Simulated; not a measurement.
**O₂ on a Al(100) slab cut from the Fm-3m phase: a line through a two-coordinate scan**

Aim: follow the energy of O₂ on a Al(100) slab cut from the Fm-3m phase (12 atoms of substrate and one adsorbate in a 2 × 2 cell) along one coordinate, height of the O2 axis above the plane of Al9, with the other held at distance O13-O14 = 1.661 Å.

Program: an electronic-structure code. Level of theory: DFT PBE, scalar-relativistic, plane waves, PAW. These are calculated values, not measurements.

14 further runs of the same task are left out: 14 set aside as unsound or not needed. Runs told in other sessions of the task aren't counted.

**1. Starting point**

It takes space group Pmm2 (No. 25, orthorhombic). The conventional cell has a = 5.714 Å, b = 5.714 Å, c = 22.175 Å, α = 90.00°, β = 90.00°, γ = 90.00°. Around Al (site symmetry mm2) lie 8 Al at 2.86 to 2.90 Å. Around Al (site symmetry 1) lie 12 Al at 2.86 to 2.91 Å. Around Al (site symmetry mm2) lie 2 O at 1.95 Å. Around Al (site symmetry mm2) lie 8 Al at 2.86 to 2.91 Å. Al (site symmetry mm2) is surrounded by 2 O at 2.68 Å and 8 Al at 2.86 to 2.91 Å. Only part of the 10 independent sites is listed.

Coordinates:

```cif
data_structure
_symmetry_space_group_name_H-M 'Pmm2'
_symmetry_Int_Tables_number 25
_cell_length_a 5.7135
_cell_length_b 5.7135
_cell_length_c 22.1747
_cell_angle_alpha 90.000
_cell_angle_beta 90.000
_cell_angle_gamma 90.000
_cell_volume 723.88
loop_
_atom_site_label
_atom_site_type_symbol
_atom_site_symmetry_multiplicity
_atom_site_Wyckoff_symbol
_atom_site_fract_x
_atom_site_fract_y
_atom_site_fract_z
_atom_site_occupancy
Al1 Al 1 a 0.00000 0.00000 0.18039 1
Al2 Al 1 b 0.00000 0.50000 0.18039 1
Al3 Al 1 c 0.50000 0.00000 0.18039 1
Al4 Al 1 d 0.50000 0.50000 0.18039 1
Al5 Al 4 i 0.75000 0.75000 0.27441 1
Al6 Al 1 a 0.00000 0.00000 0.36865 1
Al7 Al 1 b 0.00000 0.50000 0.36865 1
Al8 Al 1 c 0.50000 0.00000 0.36865 1
Al9 Al 1 d 0.50000 0.50000 0.36865 1
O1 O 2 e 0.85464 0.00000 0.44802 1
```

This is the geometry of the first run shown, built on a cell relaxed beforehand with the same method.

**2. What is varied**

Atoms count from 1 in the order of the input.

O2 lies flat over one site of a rigid substrate while its bond length and height are varied.

The axes are (1) distance O13-O14: 8 values from 1.130 to 3.130 Å; (2) height of the O2 axis above the plane of Al9: 8 values from 0.80 to 3.60 Å.

Nothing else is relaxed. Points are written as (first, second).

**3. Point (1.661 Å, 1.76 Å)**

A dipole layer in the vacuum cancels the field that periodic copies would set up if the slab's two faces differ.

input.yaml reads:

```yaml
crystal:
  lattice:
    - [5.7135165838, 0.0, 0.0]
    - [0.0, 5.7135165838, 0.0]
    - [0.0, 0.0, 22.1746954225]
  atoms:
    - { symbol: Al, position: [0.25, 0.25, 0.1803857922] }
    - { symbol: Al, position: [0.25, 0.75, 0.1803857922] }
    - { symbol: Al, position: [0.75, 0.25, 0.1803857922] }
    - { symbol: Al, position: [0.75, 0.75, 0.1803857922] }
    - { symbol: Al, position: [0.0, 0.0, 0.2744050915] }
    - { symbol: Al, position: [0.0, 0.5, 0.2744050915] }
    - { symbol: Al, position: [0.5, 0.0, 0.2744050915] }
    - { symbol: Al, position: [0.5, 0.5, 0.2744050915] }
    - { symbol: Al, position: [0.25, 0.25, 0.3686497274] }
    - { symbol: Al, position: [0.25, 0.75, 0.3686497274] }
    - { symbol: Al, position: [0.75, 0.25, 0.3686497274] }
    - { symbol: Al, position: [0.75, 0.75, 0.3686497274] }
    - { symbol: O, position: [0.1046429353, 0.25, 0.4480194759], spin: 1.0 }
    - { symbol: O, position: [0.3953570647, 0.25, 0.4480194759], spin: 1.0 }
basis:
  ecutwfc: 420
kpoints:
  mp_grid: { grid: [5, 5, 1] }
hamiltonian:
  xc: pbe
  pseudopotentials: { kind: paw, paw: { folder: soft_1 } }
scf:
  occupations: { method: gaussian, width: 0.1 }
output:
  forces: true
  eigenvalues: true
  populations: true
magnetization:
  spin_polarized: true
efield:
  axis: 3
  dipole_correction: true
  ramp_width: 0.04
```

Run with:

```console
dft run input.yaml --threads 2 --pin off --max-ram 6144MiB --backend cpu --events-out ev --progress --plain --runs-dir out
```

What it wrote:

```text
Warning: RAYON_NUM_THREADS=2 ignored (pool sized by the plan → 2); use --threads N
Engine: dft, aarch64-unknown-linux-gnu
Pseudopotentials: kind: paw
Pseudopotential: Al, paw, valence charge 3, recommended cutoff 420 eV (normal), <dir>
Pseudopotential: O, paw, valence charge 6, recommended cutoff 420 eV (normal), <dir>
Functional definition: PBE
  parameter kappa = 0.804
  parameter beta = 0.06672455060314922
  exchange = pbe_x(kappa = kappa, mu = beta*pi^2/3)
  correlation = pbe_c(beta = beta)
Crystal: 14 atoms, lattice volume = 723.877 Å³
Basis set: ecut = 420 eV, 14199 PW (Γ), exchange–correlation on 80×80×300 points (8 copies of the dense FFT grid, shifted against one another)
Bands: 39, of which v1, the nominal top of the filled ones, is band 24 counted from 1 (23 counted from 0)
Symmetry: 4 space group operations
k-points: 9 of 25
Non-local potential: Al, projectors of the file, l = 0: 2, l = 1: 2, l = 2: 1
Non-local potential: O, projectors of the file, l = 0: 2, l = 1: 2, l = 2: 1
PAW form: soft (Blöchl's): semilocal exchange-correlation on the pseudo side does not see the compensation charge
PAW one-centre angular grid: Al, 110 points (default); XC on 64 Gauss nodes
PAW one-centre angular grid: O, 110 points (default); XC on 64 Gauss nodes
Initial density: superposition of atomic densities (neutral atoms: chi_scale 0, normalization atom)
Starting moments: Σ|m| = 2 μB on 2 of 14 sites
Initial wavefunctions: pseudopotential atomic-orbital guess
Functional: x = pbe(κ = 0.804, μ = 0.2195149727645171), c = pbe(β = 0.06672455060314922)
SCF iter   1: F=—  HF=-7580.636674 eV  |F-HF|=—  |Δ(HF+E_count)|=         —  Δρ=2.98e-2 (↑1.39e-2 ↓2.98e-2)  dr2=3.11e1  dr2_m=6.03e-1  M=0.807 μB ∫|m|=1.003 μB  β_m=0.30  ethr=3.10e-3  p=-0.000 e·Å  D=-2.42e-8 V/Å  ΔV_dip=0.00 eV  dr2_dipole=7.33e0  V_vac-E_F(+/−)=6.56/6.56 eV  ⟨swp⟩=10.2  Hψ=4216  notcnv=0  defer=3
efield: sawtooth ramp at fractional position 0.7942 (placed from the atoms, in the widest stretch of the axis that holds none; the zero of the levels goes with the place), width 0.0400; the density the first Hamiltonian is built on has a dipole p = -0.000 e·Å; the dipole correction subtracts the counter field D = -2.42e-8 V/Å, which shifts the + side's vacuum level by +0.00 eV against the − side's; the planar-averaged density in the ramp window peaks in size at 3.5e-7 e/Å³
preconditioner: auto → LDOS  [metal: Δε(μ)=0.116 eV  Ē_g=6.546 eV  σ=0.100 eV  W_gap=0.45  n_scr=68 (ndim 8)  ℏωp=9.2 eV  f_vac=0.551  D(μ)=4.27/eV (n_scr^D=6)]
spin=Collinear: LDOS preconditioning applied to the charge; magnetization (m = ρ↑ − ρ↓) channel mixes plain (no charge-response kernel on spin).
SCF iter   2: F=—  HF=-7577.897215 eV  |F-HF|=—  |Δ(HF+E_count)|=    2.74e0  Δρ=1.73e-2 (↑1.02e-2 ↓1.73e-2)  dr2=4.75e0  dr2_m=7.44e-1  M=0.380 μB ∫|m|=0.530 μB  β_m=0.30  ethr=3.10e-3  p=-0.195 e·Å  D=-4.88e-2 V/Å  ΔV_dip=1.08 eV  dr2_dipole=8.12e-1  V_vac-E_F(+/−)=6.74/5.65 eV  ⟨swp⟩=2.2  Hψ=1414  notcnv=0  defer=131  κ⁻¹=1.0e0(r=1)
SCF iter   3: F=—  HF=-7577.260527 eV  |F-HF|=—  |Δ(HF+E_count)|=   6.37e-1  Δρ=8.78e-3 (↑8.78e-3 ↓8.28e-3)  dr2=7.04e-1  dr2_m=3.86e-1  M=0.342 μB ∫|m|=0.471 μB  β_m=0.30  ethr=3.10e-3  p=-0.325 e·Å  D=-8.12e-2 V/Å  ΔV_dip=1.80 eV  dr2_dipole=3.98e-3  V_vac-E_F(+/−)=6.81/5.01 eV  ⟨swp⟩=2.4  Hψ=1118  notcnv=0  defer=139  κ⁻¹=1.5e-2(r=2)
SCF iter   4: F=—  HF=-7577.217674 eV  |F-HF|=—  |Δ(HF+E_count)|=   4.29e-2  Δρ=6.62e-3 (↑6.62e-3 ↓4.56e-3)  dr2=2.84e-1  dr2_m=1.92e-1  M=0.351 μB ∫|m|=0.454 μB  β_m=0.30  ethr=1.47e-3  p=-0.390 e·Å  D=-9.74e-2 V/Å  ΔV_dip=2.16 eV  dr2_dipole=6.05e-2  V_vac-E_F(+/−)=6.75/4.59 eV  ⟨swp⟩=2.9  Hψ=976  notcnv=0  defer=142  κ⁻¹=1.1e-3(r=3)
SCF iter   5: F=—  HF=-7577.271643 eV  |F-HF|=—  |Δ(HF+E_count)|=   5.40e-2  Δρ=6.60e-3 (↑3.48e-3 ↓6.60e-3)  dr2=1.66e-1  dr2_m=1.56e-1  M=0.252 μB ∫|m|=0.341 μB  β_m=0.30  ethr=5.92e-4  p=-0.376 e·Å  D=-9.41e-2 V/Å  ΔV_dip=2.09 eV  dr2_dipole=2.77e-2  V_vac-E_F(+/−)=6.60/4.52 eV  ⟨swp⟩=2.2  Hψ=959  notcnv=0  defer=140  κ⁻¹=2.5e-4(r=4)
SCF iter   6: F=—  HF=-7577.286666 eV  |F-HF|=—  |Δ(HF+E_count)|=   1.50e-2  Δρ=3.67e-3 (↑3.44e-3 ↓3.67e-3)  dr2=9.43e-3  dr2_m=8.29e-2  M=0.245 μB ∫|m|=0.320 μB  β_m=0.30  ethr=3.46e-4  p=-0.400 e·Å  D=-1.00e-1 V/Å  ΔV_dip=2.22 eV  dr2_dipole=1.52e-3  V_vac-E_F(+/−)=6.63/4.42 eV  ⟨swp⟩=1.9  Hψ=932  notcnv=0  defer=138  κ⁻¹=1.4e-4(r=5)
SCF iter   7: F=—  HF=-7577.305801 eV  |F-HF|=—  |Δ(HF+E_count)|=   1.91e-2  Δρ=3.15e-3 (↑2.59e-3 ↓3.15e-3)  dr2=7.59e-3  dr2_m=5.44e-2  M=0.207 μB ∫|m|=0.273 μB  β_m=0.51  ethr=1.97e-5  p=-0.397 e·Å  D=-9.92e-2 V/Å  ΔV_dip=2.20 eV  dr2_dipole=1.74e-3  V_vac-E_F(+/−)=6.62/4.42 eV  ⟨swp⟩=2.0  Hψ=1075  notcnv=0  defer=138
Mixer restart at iter 7: flushing history
spin-set hold released at iteration 7 (site moments contracting): the magnetisation degrees of freedom join the quasi-Newton model from the next iteration; the mixer history was flushed
SCF iter   8: F=—  HF=-7577.320308 eV  |F-HF|=—  |Δ(HF+E_count)|=   1.45e-2  Δρ=2.13e-3 (↑1.58e-3 ↓2.13e-3)  dr2=7.50e-3  dr2_m=2.25e-2  M=0.166 μB ∫|m|=0.219 μB  β_m=0.59  ethr=1.58e-5  p=-0.398 e·Å  D=-9.95e-2 V/Å  ΔV_dip=2.21 eV  dr2_dipole=1.78e-3  V_vac-E_F(+/−)=6.62/4.41 eV  ⟨swp⟩=2.0  Hψ=967  notcnv=0  defer=138
density mixer auto → msr1: a metal under ldos (density of states about μ 0.88 of a free-electron gas's, 68 screened modes)
SCF iter   9: F=—  HF=-7577.332878 eV  |F-HF|=—  |Δ(HF+E_count)|=   1.26e-2  Δρ=3.50e-4 (↑1.96e-4 ↓3.50e-4)  dr2=1.53e-3  dr2_m=3.91e-4  M=0.067 μB ∫|m|=0.086 μB  β_m=0.80  ethr=1.56e-5  p=-0.403 e·Å  D=-1.01e-1 V/Å  ΔV_dip=2.23 eV  dr2_dipole=3.62e-4  V_vac-E_F(+/−)=6.63/4.39 eV  ⟨swp⟩=2.1  Hψ=1082  notcnv=0  defer=138
SCF iter  10: F=—  HF=-7577.335106 eV  |F-HF|=—  |Δ(HF+E_count)|=   2.23e-3  Δρ=1.08e-4 (↑7.52e-5 ↓1.08e-4)  dr2=4.04e-5  dr2_m=5.24e-5  M=0.026 μB ∫|m|=0.030 μB  β_m=0.90  ethr=3.19e-6  p=-0.405 e·Å  D=-1.01e-1 V/Å  ΔV_dip=2.25 eV  dr2_dipole=6.98e-6  V_vac-E_F(+/−)=6.63/4.38 eV  ⟨swp⟩=2.2  Hψ=1052  notcnv=0  defer=138
SCF iter  11: F=—  HF=-7577.335163 eV  |F-HF|=—  |Δ(HF+E_count)|=   5.69e-5  Δρ=2.71e-5 (↑2.71e-5 ↓2.33e-5)  dr2=5.25e-6  dr2_m=3.17e-6  M=0.010 μB ∫|m|=0.011 μB  β_m=0.94  ethr=8.41e-8  p=-0.406 e·Å  D=-1.02e-1 V/Å  ΔV_dip=2.25 eV  dr2_dipole=2.20e-7  V_vac-E_F(+/−)=6.63/4.38 eV  ⟨swp⟩=3.0  Hψ=1512  notcnv=0  defer=139
SCF iter  12: F=—  HF=-7577.335173 eV  |F-HF|=—  |Δ(HF+E_count)|=   9.83e-6  Δρ=1.24e-5 (↑1.24e-5 ↓1.04e-5)  dr2=1.45e-6  dr2_m=7.11e-7  M=0.005 μB ∫|m|=0.006 μB  β_m=0.97  ethr=1.09e-8  p=-0.406 e·Å  D=-1.02e-1 V/Å  ΔV_dip=2.25 eV  dr2_dipole=1.74e-7  V_vac-E_F(+/−)=6.63/4.38 eV  ⟨swp⟩=2.0  Hψ=1003  notcnv=0  defer=139
SCF iter  13: F=—  HF=-7577.335176 eV  |F-HF|=—  |Δ(HF+E_count)|=   3.27e-6  Δρ=5.99e-6 (↑5.99e-6 ↓4.50e-6)  dr2=8.28e-8  dr2_m=1.67e-7  M=0.002 μB ∫|m|=0.003 μB  β_m=0.99  ethr=2.08e-10  p=-0.406 e·Å  D=-1.02e-1 V/Å  ΔV_dip=2.25 eV  dr2_dipole=1.84e-9  V_vac-E_F(+/−)=6.63/4.38 eV  ⟨swp⟩=22.9  Hψ=5791  notcnv=0
SCF iter  14: F=—  HF=-7577.335177 eV  |F-HF|=—  |Δ(HF+E_count)|=   9.24e-7  Δρ=1.08e-6 (↑1.08e-6 ↓9.68e-7)  dr2=1.61e-8  dr2_m=4.76e-9  M=0.000 μB ∫|m|=0.001 μB  β_m=0.99  ethr=1.72e-10  p=-0.406 e·Å  D=-1.02e-1 V/Å  ΔV_dip=2.25 eV  dr2_dipole=1.56e-9  V_vac-E_F(+/−)=6.63/4.38 eV  ⟨swp⟩=7.0  Hψ=3061  notcnv=0
SCF iter  15: F=—  HF=-7577.335177 eV  |F-HF|=—  |Δ(HF+E_count)|=   5.99e-8  Δρ=3.87e-7 (↑3.48e-7 ↓3.87e-7)  dr2=3.32e-9  dr2_m=3.01e-10  M=0.000 μB ∫|m|=0.000 μB  β_m=0.94  ethr=3.36e-11  p=-0.406 e·Å  D=-1.02e-1 V/Å  ΔV_dip=2.25 eV  dr2_dipole=3.30e-10  V_vac-E_F(+/−)=6.63/4.38 eV  ⟨swp⟩=5.5  Hψ=2375  notcnv=0
SCF iter  16: F=-7577.335177 eV  HF=-7577.335177 eV  |F-HF|=2.72e-10  |Δ(HF+E_count)|=   1.24e-8  Δρ=1.06e-7 (↑1.06e-7 ↓8.27e-8)  dr2=1.31e-10  dr2_m=3.40e-11  M=-0.000 μB ∫|m|=0.000 μB  ethr=6.92e-12  p=-0.406 e·Å  D=-1.02e-1 V/Å  ΔV_dip=2.25 eV  dr2_dipole=2.18e-12  V_vac-E_F(+/−)=6.63/4.38 eV  ⟨swp⟩=4.2  Hψ=1756  notcnv=0
SCF 1 converged in 16 iterations: F = -7577.335177 eV  dr2 = 1.31e-10
WARN: the starting moments were not kept: the SCF closed with an absolute magnetisation of 1.7e-5 μB, where they sum to 2 μB in size (2 sites). That is at most 0.1 of that sum. Measured as dr2_m measures the in/out step, that magnetisation stands 1.4e-11 eV from none, at or under the dr2_threshold of 1.0e-7 eV: it is no larger than a step whose dr2_m would equal this threshold. The system may hold no moment; this SCF shows only that its start led to no more than that. To try another start: raise the starting moments (crystal.atoms[].spin, magnetization.per_species, magnetization.initial_magnetization, or on a non-collinear deck that types none of these the spinor_matrix: blocks that start its atoms; where the total moment is fixed, keep their sum and leave initial_magnetization as it is; typed ones take the place of any that the run laid by itself, positive ones on a crystal's lanthanoids without a Hubbard term where scf.initial_density.shell_occupations: [] is typed) or, if the notice of its spin-set hold's release reads "site moments contracting" or "site moments show no strong build", lengthen the hold (scf.mixing.spin_hold: { on: { confirm: 4 } }). Each may lead to a state that holds a moment. A second SCF, from the converged charge density, with the starting moments and any scf.initial_density.shell_occupations laid on it anew, would have followed, and was not run: the deck does not ask for one (magnetization.retry_lost_moments is false, the default). To let it run, set magnetization.retry_lost_moments: true and run the deck again, where that key's refused combinations let it; where memory then withholds it, that run's warning says so.
SCF converged after 16 iterations
Magnetization: -0.0000 μB (24.0000 up, 24.0000 down)
Absolute magnetization: 0.0000 μB (∫|ρ↑−ρ↓|, with the PAW one-centre terms)
Spin contamination: 0.0000 ħ² per cell (⟨S²⟩ above its minimum at these occupations)
Per-site moments (μB) at R_I (Å): [(-5.366263343473196e-7, 1.1784127954087498), (-2.491701391174009e-7, 1.1784127954087498), (-5.21733305341011e-7, 1.1784127954087498), (2.7331855549807016e-7, 1.1784127954087498), (-6.147127181030622e-8, 1.17841279540875), (-6.147127177239026e-8, 1.17841279540875), (-6.147127177577343e-8, 1.17841279540875), (-6.14712717710167e-8, 1.17841279540875), (-1.3923294277452096e-7, 0.8027689032511177), (3.5506547408219005e-8, 1.1784127954087498), (-4.339587353268489e-7, 1.1071090152882581), (-1.0616444582761461e-7, 1.1784127954087498), (2.5595095613827246e-8, 0.6851624997821499), (2.5595095563210983e-8, 0.6851624997821499)]
Free energy (F): -7577.335177 eV
Harris-Foulkes:  -7577.335177 eV  (|F-HF|=2.72e-10)
Internal energy: -7577.300296 eV  (E = F + TS)
E sigma→0 (E₀):  -7577.317736 eV
Entropy (-TS):   -0.034881 eV (-2.492 meV/atom)
Fermi energy:    -1.564382 eV
Dipole field:    D = -0.101542 V/Å  (p = -0.406209 e·Å, saw-weighted, corrected)
Work function:   Φ+ = 6.6337 eV   Φ− = 4.3820 eV
Levels:          The Fermi level and band energies are counted from a zero that moves with the ramp; work functions are not
--- Per-component energies (eV) ---
  E_band       = -307.975540
  E_kinetic    = 575.950657
  E_local      = -10896.211881  (includes V_loc(G=0)·N_el)
  E_nonlocal   = 224.736938
  E_hartree    = 5211.386441
  E_xc         = -580.816025
  E_vxc        = -512.911142  (∫ρ·V_xc dr)
  E_paw        = -5953.301638  (= ΣΔE_a)
  E_vpaw       = -122.751374  (= ΣTr[D̂ρ^β])
  E_aug_tail   = 0.001388  (compensation charges beyond the density's cutoff)
  E_efield     = 0.020624  (sawtooth field / dipole correction)
  E_vefield    = 0.437079  (∫n·V_field dr)
  E_ewald      = 3840.933201
  E_smearing   = -0.034881  (= −TS)
  E_closure    = 0.000000  (closes the sum)
  Σ components = -7577.335177   (vs F -7577.335177, Δ=0.00e0)
--- Forces (eV/Å), atoms counted from 1 ---
  atom   1  Al     0.00000000     0.00000000     0.14770071
  atom   2  Al     0.00000000     0.00000000     0.14343970
  atom   3  Al     0.00000000     0.00000000     0.08362300
  atom   4  Al     0.00000000     0.00000000    -0.04229467
  atom   5  Al     0.03102997     0.00092971     0.03414765
  atom   6  Al     0.03102997    -0.00092971     0.03414765
  atom   7  Al    -0.03102997     0.00092971     0.03414765
  atom   8  Al    -0.03102997    -0.00092971     0.03414765
  atom   9  Al     0.00000000     0.00000000     2.32621188
  atom  10  Al     0.00000000     0.00000000    -0.03831794
  atom  11  Al     0.00000000     0.00000000     0.58332285
  atom  12  Al     0.00000000     0.00000000     0.09266389
  atom  13  O      1.20659084     0.00000000    -1.71646952
  atom  14  O     -1.20659084     0.00000000    -1.71646952
  max |Σ_I F_I| component: 9.77e-7 eV/Å
--- Band table (eV; the first three rows and the last of 18) ---
  k-point 0 ↑: bands = ["-21.2004", "-16.8927", "-11.6356", "-9.5283", "-7.3670", "-7.3100", "-7.1735", "-7.1412", "-6.8779", "-6.4693", "-5.6937", "-5.4974", "-5.1028", "-5.0901", "-4.4996", "-4.4525", "-3.6462", "-3.4588", "-3.0444", "-2.8807", "-2.3714", "-2.2755", "-2.1371", "-1.7652", "-1.5403", "-1.5255", "-1.3292", "-1.1367", "-0.8607", "0.0544", "0.1431", "0.5599", "0.6280", "0.7508", "1.4878", "1.5517", "1.7636", "2.1568", "2.6813"]
  k-point 1 ↑: bands = ["-21.2001", "-16.8925", "-11.4566", "-9.3578", "-8.8019", "-7.1953", "-7.0229", "-6.9676", "-6.6728", "-6.3644", "-5.4303", "-5.1831", "-5.0008", "-4.9409", "-4.6663", "-4.4807", "-4.4781", "-3.2559", "-3.1848", "-3.1109", "-2.4364", "-2.4266", "-2.2668", "-1.9424", "-1.6616", "-0.9352", "-0.8713", "-0.5794", "-0.0543", "0.2852", "0.5020", "0.5789", "0.9014", "1.2009", "1.2044", "1.3601", "1.8928", "2.2196", "2.7493"]
  k-point 2 ↑: bands = ["-21.1997", "-16.8922", "-10.9209", "-10.0331", "-8.8502", "-8.0201", "-6.9003", "-6.5271", "-6.4506", "-6.1840", "-5.7089", "-5.6041", "-5.4616", "-4.7393", "-4.4985", "-4.2566", "-3.9862", "-3.7807", "-3.4196", "-3.0322", "-2.7126", "-2.1636", "-2.1398", "-1.4509", "-0.9989", "-0.7788", "-0.5788", "-0.5390", "-0.1512", "0.1548", "0.8659", "1.2559", "1.3847", "1.4966", "1.5233", "1.6127", "2.1373", "2.5663", "2.7210"]
  k-point 8 ↓: bands = ["-21.1937", "-16.9195", "-10.2034", "-9.3223", "-9.3125", "-8.4385", "-8.1421", "-7.3502", "-7.2563", "-6.5394", "-6.4773", "-5.7367", "-5.1104", "-4.5182", "-3.8967", "-3.5654", "-3.0684", "-2.6328", "-2.4378", "-2.3415", "-2.1546", "-2.0739", "-1.5475", "-1.0869", "-0.7349", "-0.5179", "-0.4445", "-0.3229", "-0.1951", "-0.0275", "0.4502", "1.0307", "1.0968", "1.3091", "1.5183", "1.5618", "1.5912", "2.3089", "2.6297"]
--- Löwdin populations: 14 sites ---
  site symbol       q [e]    m [muB]
     0     Al      2.9659    -0.0000
     1     Al      2.9335    -0.0000
     2     Al      2.9448    -0.0000
     3     Al      2.9821     0.0000
     4     Al      2.9692    -0.0000
     5     Al      2.9692    -0.0000
     6     Al      2.9692    -0.0000
     7     Al      2.9692    -0.0000
     8     Al      2.4701    -0.0000
     9     Al      2.8007     0.0000
    10     Al      2.6853    -0.0000
    11     Al      2.8892    -0.0000
    12      O      6.3982    -0.0000
    13      O      6.3982    -0.0000
  spilling = 0.013653 (of n_electrons = 48.000000)
```

Wall time 82 s (2 threads of Arm Neoverse N1, shared host); peak memory 1 GiB.

This gives work function 6.63 eV (top face), 4.38 eV (bottom face); dipole along +c -0.406 e·Å per cell.

(Continued in part 2 of 4.)
